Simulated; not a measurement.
# GaPNH (triplet): wB97M-V, HSE06 over a scan of the distance Ga1–N2, cc-pVDZ, part 2 of 3

Gaussian basis; cc-pVDZ, all electrons in the functionals.

**9. wB97M-V, 3.361 Å**

Contents of in.yaml:

```yaml
crystal:
  periodic: [false, false, false]
  atoms:
    - {symbol: Ga, position_ang: [0.000021, -0.459971, 1.819585]}
    - {symbol: N, position_ang: [-0.000068, -0.110649, -1.523212]}
    - {symbol: P, position_ang: [-0.000011, -0.246136, -3.046954]}
    - {symbol: H, position_ang: [0.000057, 0.816756, 2.750581]}
basis:
  gaussian: {orbitals: cc-pVDZ}
magnetization: {spin_polarized: true, initial_magnetization: 2}
hamiltonian: {xc: {name: wB97M-V}}
output: {orbitals: {seedname: orbitals}}
```

Command:

```bash
> dft run in.yaml --threads 1 --pin off --events-out ev --progress --plain --max-ram 2393MiB
```

Output, shortened:

```text
Functional definition: wB97M-V
  name "wB97M-V"
  cite "Mardirossian & Head-Gordon, J. Chem. Phys. 144, 214110 (2016) doi:10.1063/1.4952647"
  cite "Becke, J. Chem. Phys. 107, 8554 (1997) doi:10.1063/1.475007"
  cite "Vydrov & Van Voorhis, J. Chem. Phys. 133, 244103 (2010) doi:10.1063/1.3521275"
  # Of w^i u^j: cxij and so on, Table III.
[...]
  gx(w, u) = 1 - cx + cx01*u + cx10*w
[...]
696 factors; integrals over basis functions are off by at most 9.5e-4 eV
184 factors; integrals over basis functions are off by at most 1.1e-5 eV
[...]
mean field -63164.14660399 eV, -2321.2395735002 hartree, gradient 1.4e-5 eV, S^2 2.004616; 2 other end points of the search recorded, 0 dependent functions left out
reference -63164.14664497 eV, -2321.2395750062 hartree; 28, 26 occupied and 36, 38 virtual orbitals, 696 factors
Total energy: -63164.14664497 eV, -2321.2395750062 hartree
```

It took 18 s on 1 thread of Arm Neoverse V2, shared host; peak memory 0.29 GiB.

From the report: ⟨S²⟩ of the determinant 2.005 (pure triplet: 2.00).

From 1.821 Å: +48.0 kcal/mol.

**10. wB97M-V, 3.928 Å**

Contents of in.yaml:

```yaml
crystal:
  periodic: [false, false, false]
  atoms:
    - {symbol: Ga, position_ang: [0.000029, -0.489436, 2.101550]}
    - {symbol: N, position_ang: [-0.000075, -0.081184, -1.805177]}
    - {symbol: P, position_ang: [-0.000018, -0.216671, -3.328919]}
    - {symbol: H, position_ang: [0.000065, 0.787291, 3.032546]}
basis:
  gaussian: {orbitals: cc-pVDZ}
magnetization: {spin_polarized: true, initial_magnetization: 2}
hamiltonian: {xc: {name: wB97M-V}}
output: {orbitals: {seedname: orbitals}}
```

Same command.

Output, shortened:

```text
Functional definition: wB97M-V
  name "wB97M-V"
  cite "Mardirossian & Head-Gordon, J. Chem. Phys. 144, 214110 (2016) doi:10.1063/1.4952647"
  cite "Becke, J. Chem. Phys. 107, 8554 (1997) doi:10.1063/1.475007"
  cite "Vydrov & Van Voorhis, J. Chem. Phys. 133, 244103 (2010) doi:10.1063/1.3521275"
  # Of w^i u^j: cxij and so on, Table III.
[...]
  gx(w, u) = 1 - cx + cx01*u + cx10*w
[...]
696 factors; integrals over basis functions are off by at most 9.8e-4 eV
184 factors; integrals over basis functions are off by at most 1.1e-5 eV
[...]
mean field -63164.03329806 eV, -2321.2354095840 hartree, gradient 7.4e-6 eV, S^2 2.004723; 2 other end points of the search recorded, 0 dependent functions left out
reference -63164.03334145 eV, -2321.2354111788 hartree; 28, 26 occupied and 36, 38 virtual orbitals, 696 factors
Total energy: -63164.03334145 eV, -2321.2354111788 hartree
```

Run time: 20 s. Hardware: 1 thread of Arm Neoverse V2, shared host; peak memory 0.29 GiB.

From the report: ⟨S²⟩ of the determinant 2.005 (pure triplet: 2.00).

From 1.821 Å: +50.6 kcal/mol.

**11. wB97M-V, 4.888 Å**

Contents of in.yaml:

```yaml
crystal:
  periodic: [false, false, false]
  atoms:
    - {symbol: Ga, position_ang: [0.000041, -0.539324, 2.578950]}
    - {symbol: N, position_ang: [-0.000088, -0.031296, -2.282577]}
    - {symbol: P, position_ang: [-0.000031, -0.166783, -3.806319]}
    - {symbol: H, position_ang: [0.000077, 0.737403, 3.509946]}
basis:
  gaussian: {orbitals: cc-pVDZ}
magnetization: {spin_polarized: true, initial_magnetization: 2}
hamiltonian: {xc: {name: wB97M-V}}
output: {forces: true, orbitals: {seedname: orbitals}}
```

Same command.

Output:

```text
Functional definition: wB97M-V
  name "wB97M-V"
  cite "Mardirossian & Head-Gordon, J. Chem. Phys. 144, 214110 (2016) doi:10.1063/1.4952647"
  cite "Becke, J. Chem. Phys. 107, 8554 (1997) doi:10.1063/1.475007"
  cite "Vydrov & Van Voorhis, J. Chem. Phys. 133, 244103 (2010) doi:10.1063/1.3521275"
  # Of w^i u^j: cxij and so on, Table III.
  parameter omega = 0.3/bohr
  parameter cx = 0.15
  parameter cx01 = 1.007
  parameter cx10 = 0.259
  parameter css00 = 0.443
  parameter css04 = -1.437
  parameter css10 = -4.535
  parameter css20 = -3.390
  parameter css43 = 4.278
  parameter cos00 = 1.000
  parameter cos10 = 1.358
  parameter cos20 = 2.924
  parameter cos21 = -8.812
  parameter cos60 = -1.390
  parameter cos61 = 9.142
  parameter b = 6.0
  parameter c = 0.01
  gx(w, u) = 1 - cx + cx01*u + cx10*w
  gss(w, u) = css00 + css04*u^4 + css10*w + css20*w^2 + css43*w^4*u^3
  gos(w, u) = cos00 + cos10*w + (cos20 + cos21*u)*w^2 + (cos60 + cos61*u)*w^6
  exchange = spin_sum(e_x_unif_sr(omega)*gx(b97_w, b97_u_x)) + cx*exact_x_sr(omega) + exact_x_lr(omega)
  correlation = spin_sum(e_c_pw_mod_same_spin*gss(b97_w, b97_u_same))
      + integral(e_c_pw_mod_opposite_spin*gos(b97_w_opposite, b97_u_opposite)) + vv10(b, c)
696 factors; integrals over basis functions are off by at most 9.9e-4 eV
184 factors; integrals over basis functions are off by at most 1.2e-5 eV
mean field evaluation 1: about -63152.5478 eV, gradient 3.9e1 eV
mean field evaluation 2: about -62990.9461 eV, gradient 8.6e1 eV
mean field evaluation 4: about -63158.7362 eV, gradient 1.5e1 eV
mean field evaluation 8: about -63163.8780 eV, gradient 2.0e0 eV
mean field evaluation 16: about -63163.9495 eV, gradient 2.5e-2 eV
mean field evaluation 32: about -63163.9496 eV, gradient 2.5e-5 eV
mean field -63163.94959520 eV, -2321.2323335607 hartree, gradient 8.3e-8 eV, S^2 2.004784; 2 other end points of the search recorded, 0 dependent functions left out
the calculation of the forces begins
reference -63163.94964143 eV, -2321.2323352597 hartree; 28, 26 occupied and 36, 38 virtual orbitals, 696 factors
Total energy: -63163.94964143 eV, -2321.2323352597 hartree
Atom 0 at     0.000041    -0.539324     2.578950 Å, force    -0.000007    -0.200411    -0.187121 eV/Å
Atom 1 at    -0.000088    -0.031296    -2.282577 Å, force     0.000100    -0.234603    -2.560222 eV/Å
Atom 2 at    -0.000031    -0.166783    -3.806319 Å, force    -0.000098     0.231936     2.608230 eV/Å
Atom 3 at     0.000077     0.737403     3.509946 Å, force     0.000005     0.203077     0.139113 eV/Å
Dipole moment:     0.000018    -0.070492    -0.602424 e Å
```

Run time: 35 s. Hardware: 1 thread of Arm Neoverse V2, shared host; peak memory 0.31 GiB.

From the report: ⟨S²⟩ of the determinant 2.005 (pure triplet: 2.00).

From 1.821 Å: +52.5 kcal/mol.

**12. wB97M-V, 6.121 Å**

Contents of in.yaml:

```yaml
crystal:
  periodic: [false, false, false]
  atoms:
    - {symbol: Ga, position_ang: [0.000057, -0.603399, 3.192112]}
    - {symbol: N, position_ang: [-0.000104, 0.032779, -2.895739]}
    - {symbol: P, position_ang: [-0.000047, -0.102708, -4.419481]}
    - {symbol: H, position_ang: [0.000093, 0.673328, 4.123108]}
basis:
  gaussian: {orbitals: cc-pVDZ}
magnetization: {spin_polarized: true, initial_magnetization: 2}
hamiltonian: {xc: {name: wB97M-V}}
output: {orbitals: {seedname: orbitals}}
```

The command is unchanged.

Output, shortened:

```text
Functional definition: wB97M-V
  name "wB97M-V"
  cite "Mardirossian & Head-Gordon, J. Chem. Phys. 144, 214110 (2016) doi:10.1063/1.4952647"
  cite "Becke, J. Chem. Phys. 107, 8554 (1997) doi:10.1063/1.475007"
  cite "Vydrov & Van Voorhis, J. Chem. Phys. 133, 244103 (2010) doi:10.1063/1.3521275"
  # Of w^i u^j: cxij and so on, Table III.
[...]
  gx(w, u) = 1 - cx + cx01*u + cx10*w
[...]
696 factors; integrals over basis functions are off by at most 9.9e-4 eV
184 factors; integrals over basis functions are off by at most 1.3e-5 eV
[...]
mean field -63163.91976787 eV, -2321.2312374266 hartree, gradient 5.2e-6 eV, S^2 2.004812; 2 other end points of the search recorded, 0 dependent functions left out
reference -63163.91981657 eV, -2321.2312392164 hartree; 28, 26 occupied and 36, 38 virtual orbitals, 696 factors
Total energy: -63163.91981657 eV, -2321.2312392164 hartree
```

It took 21 s on 1 thread of Arm Neoverse V2, shared host; peak memory 0.3 GiB.

From the report: ⟨S²⟩ of the determinant 2.005 (pure triplet: 2.00).

From 1.821 Å: +53.2 kcal/mol.

**13. HSE06, 1.421 Å**

Contents of in.yaml:

```yaml
crystal:
  periodic: [false, false, false]
  atoms:
    - {symbol: Ga, position_ang: [-0.000005, -0.359155, 0.854839]}
    - {symbol: N, position_ang: [-0.000042, -0.211465, -0.558466]}
    - {symbol: P, position_ang: [0.000015, -0.346952, -2.082208]}
    - {symbol: H, position_ang: [0.000031, 0.917572, 1.785835]}
basis:
  gaussian: {orbitals: cc-pVDZ}
magnetization: {spin_polarized: true, initial_magnetization: 2}
hamiltonian: {xc: {name: HSE06}}
```

Same command.

Output, shortened:

```text
Functional definition: HSE06
  name "HSE06"
  cite "Heyd, Scuseria & Ernzerhof, J. Chem. Phys. 118, 8207 (2003) doi:10.1063/1.1564060"
  cite "Krukau, Vydrov, Izmaylov & Scuseria, J. Chem. Phys. 125, 224106 (2006) doi:10.1063/1.2404663"
  cite "Heyd & Scuseria, J. Chem. Phys. 120, 7274 (2004) doi:10.1063/1.1668634"
  cite "Ernzerhof & Perdew, J. Chem. Phys. 109, 3313 (1998) doi:10.1063/1.476928"
[...]
699 factors; integrals over basis functions are off by at most 8.9e-4 eV
57 factors; integrals over basis functions are off by at most 1.5e-6 eV
[...]
mean field -63154.19706543 eV, -2320.8739347024 hartree, gradient 2.1e-5 eV, S^2 2.029563; 2 other end points of the search recorded, 0 dependent functions left out
reference -63154.19710190 eV, -2320.8739360424 hartree; 28, 26 occupied and 36, 38 virtual orbitals, 699 factors
Total energy: -63154.19710190 eV, -2320.8739360424 hartree
```

Wall time 3.6 s (1 thread of Arm Neoverse V2, shared host).

From the report: ⟨S²⟩ of the determinant 2.030 (pure triplet: 2.00).

**14. HSE06, 1.621 Å**

Contents of in.yaml:

```yaml
crystal:
  periodic: [false, false, false]
  atoms:
    - {symbol: Ga, position_ang: [-0.000002, -0.369548, 0.954297]}
    - {symbol: N, position_ang: [-0.000045, -0.201072, -0.657924]}
    - {symbol: P, position_ang: [0.000012, -0.336559, -2.181666]}
    - {symbol: H, position_ang: [0.000034, 0.907179, 1.885293]}
basis:
  gaussian: {orbitals: cc-pVDZ}
magnetization: {spin_polarized: true, initial_magnetization: 2}
hamiltonian: {xc: {name: HSE06}}
```

The command is unchanged.

Output, shortened:

```text
Functional definition: HSE06
  name "HSE06"
  cite "Heyd, Scuseria & Ernzerhof, J. Chem. Phys. 118, 8207 (2003) doi:10.1063/1.1564060"
  cite "Krukau, Vydrov, Izmaylov & Scuseria, J. Chem. Phys. 125, 224106 (2006) doi:10.1063/1.2404663"
  cite "Heyd & Scuseria, J. Chem. Phys. 120, 7274 (2004) doi:10.1063/1.1668634"
  cite "Ernzerhof & Perdew, J. Chem. Phys. 109, 3313 (1998) doi:10.1063/1.476928"
[...]
698 factors; integrals over basis functions are off by at most 9.2e-4 eV
57 factors; integrals over basis functions are off by at most 1.7e-6 eV
[...]
mean field -63157.06008790 eV, -2320.9791488376 hartree, gradient 2.2e-5 eV, S^2 2.026908; 2 other end points of the search recorded, 0 dependent functions left out
reference -63157.06012435 eV, -2320.9791501770 hartree; 28, 26 occupied and 36, 38 virtual orbitals, 698 factors
Total energy: -63157.06012435 eV, -2320.9791501770 hartree
```

Wall time 3.6 s (1 thread of Arm Neoverse V2, shared host).

From the report: ⟨S²⟩ of the determinant 2.027 (pure triplet: 2.00).

**15. HSE06, 1.821 Å**

Contents of in.yaml:

```yaml
crystal:
  periodic: [false, false, false]
  atoms:
    - {symbol: Ga, position_ang: [0.000001, -0.379916, 1.053510]}
    - {symbol: N, position_ang: [-0.000047, -0.190704, -0.757137]}
    - {symbol: P, position_ang: [0.000010, -0.326191, -2.280879]}
    - {symbol: H, position_ang: [0.000037, 0.896811, 1.984506]}
basis:
  gaussian: {orbitals: cc-pVDZ}
magnetization: {spin_polarized: true, initial_magnetization: 2}
hamiltonian: {xc: {name: HSE06}}
```

The command is unchanged.

Output, shortened:

```text
Functional definition: HSE06
  name "HSE06"
  cite "Heyd, Scuseria & Ernzerhof, J. Chem. Phys. 118, 8207 (2003) doi:10.1063/1.1564060"
  cite "Krukau, Vydrov, Izmaylov & Scuseria, J. Chem. Phys. 125, 224106 (2006) doi:10.1063/1.2404663"
  cite "Heyd & Scuseria, J. Chem. Phys. 120, 7274 (2004) doi:10.1063/1.1668634"
  cite "Ernzerhof & Perdew, J. Chem. Phys. 109, 3313 (1998) doi:10.1063/1.476928"
[...]
694 factors; integrals over basis functions are off by at most 9.5e-4 eV
57 factors; integrals over basis functions are off by at most 1.9e-6 eV
[...]
mean field -63157.67046579 eV, -2321.0015798110 hartree, gradient 7.1e-6 eV, S^2 2.018751; 3 other end points of the search recorded, 0 dependent functions left out
reference -63157.67050210 eV, -2321.0015811454 hartree; 28, 26 occupied and 36, 38 virtual orbitals, 694 factors
Total energy: -63157.67050210 eV, -2321.0015811454 hartree
```

It took 6.5 s on 1 thread of Arm Neoverse V2, shared host.

From the report: ⟨S²⟩ of the determinant 2.019 (pure triplet: 2.00).

**16. HSE06, 1.957 Å**

Contents of in.yaml:

```yaml
crystal:
  periodic: [false, false, false]
  atoms:
    - {symbol: Ga, position_ang: [0.000003, -0.387009, 1.121387]}
    - {symbol: N, position_ang: [-0.000049, -0.183611, -0.825014]}
    - {symbol: P, position_ang: [0.000008, -0.319098, -2.348756]}
    - {symbol: H, position_ang: [0.000039, 0.889718, 2.052383]}
basis:
  gaussian: {orbitals: cc-pVDZ}
magnetization: {spin_polarized: true, initial_magnetization: 2}
hamiltonian: {xc: {name: HSE06}}
```

The command is unchanged.

Output, shortened:

```text
Functional definition: HSE06
  name "HSE06"
  cite "Heyd, Scuseria & Ernzerhof, J. Chem. Phys. 118, 8207 (2003) doi:10.1063/1.1564060"
  cite "Krukau, Vydrov, Izmaylov & Scuseria, J. Chem. Phys. 125, 224106 (2006) doi:10.1063/1.2404663"
  cite "Heyd & Scuseria, J. Chem. Phys. 120, 7274 (2004) doi:10.1063/1.1668634"
  cite "Ernzerhof & Perdew, J. Chem. Phys. 109, 3313 (1998) doi:10.1063/1.476928"
[...]
694 factors; integrals over basis functions are off by at most 9.6e-4 eV
57 factors; integrals over basis functions are off by at most 2.1e-6 eV
[...]
mean field -63157.56531884 eV, -2320.9977157321 hartree, gradient 3.7e-6 eV, S^2 2.014234; 3 other end points of the search recorded, 0 dependent functions left out
reference -63157.56535514 eV, -2320.9977170660 hartree; 28, 26 occupied and 36, 38 virtual orbitals, 694 factors
Total energy: -63157.56535514 eV, -2320.9977170660 hartree
```

It took 6 s on 1 thread of Arm Neoverse V2, shared host.

From the report: ⟨S²⟩ of the determinant 2.014 (pure triplet: 2.00).

From 1.821 Å: +2.4 kcal/mol.

**17. HSE06, 2.242 Å**

Contents of in.yaml:

```yaml
crystal:
  periodic: [false, false, false]
  atoms:
    - {symbol: Ga, position_ang: [0.000006, -0.401820, 1.263115]}
    - {symbol: N, position_ang: [-0.000053, -0.168800, -0.966742]}
    - {symbol: P, position_ang: [0.000004, -0.304287, -2.490484]}
    - {symbol: H, position_ang: [0.000042, 0.874907, 2.194111]}
basis:
  gaussian: {orbitals: cc-pVDZ}
magnetization: {spin_polarized: true, initial_magnetization: 2}
hamiltonian: {xc: {name: HSE06}}
```

The command is unchanged.

Output, shortened:

```text
Functional definition: HSE06
  name "HSE06"
  cite "Heyd, Scuseria & Ernzerhof, J. Chem. Phys. 118, 8207 (2003) doi:10.1063/1.1564060"
  cite "Krukau, Vydrov, Izmaylov & Scuseria, J. Chem. Phys. 125, 224106 (2006) doi:10.1063/1.2404663"
  cite "Heyd & Scuseria, J. Chem. Phys. 120, 7274 (2004) doi:10.1063/1.1668634"
  cite "Ernzerhof & Perdew, J. Chem. Phys. 109, 3313 (1998) doi:10.1063/1.476928"
[...]
696 factors; integrals over basis functions are off by at most 8.9e-4 eV
57 factors; integrals over basis functions are off by at most 2.4e-6 eV
[...]
mean field -63156.91374514 eV, -2320.9737708403 hartree, gradient 1.7e-5 eV, S^2 2.010181; 3 other end points of the search recorded, 0 dependent functions left out
reference -63156.91378212 eV, -2320.9737721991 hartree; 28, 26 occupied and 36, 38 virtual orbitals, 696 factors
Total energy: -63156.91378212 eV, -2320.9737721991 hartree
```

It took 6.5 s on 1 thread of Arm Neoverse V2, shared host.

From the report: ⟨S²⟩ of the determinant 2.010 (pure triplet: 2.00).

From 1.821 Å: +17.5 kcal/mol.

(Continued in part 3 of 3.)
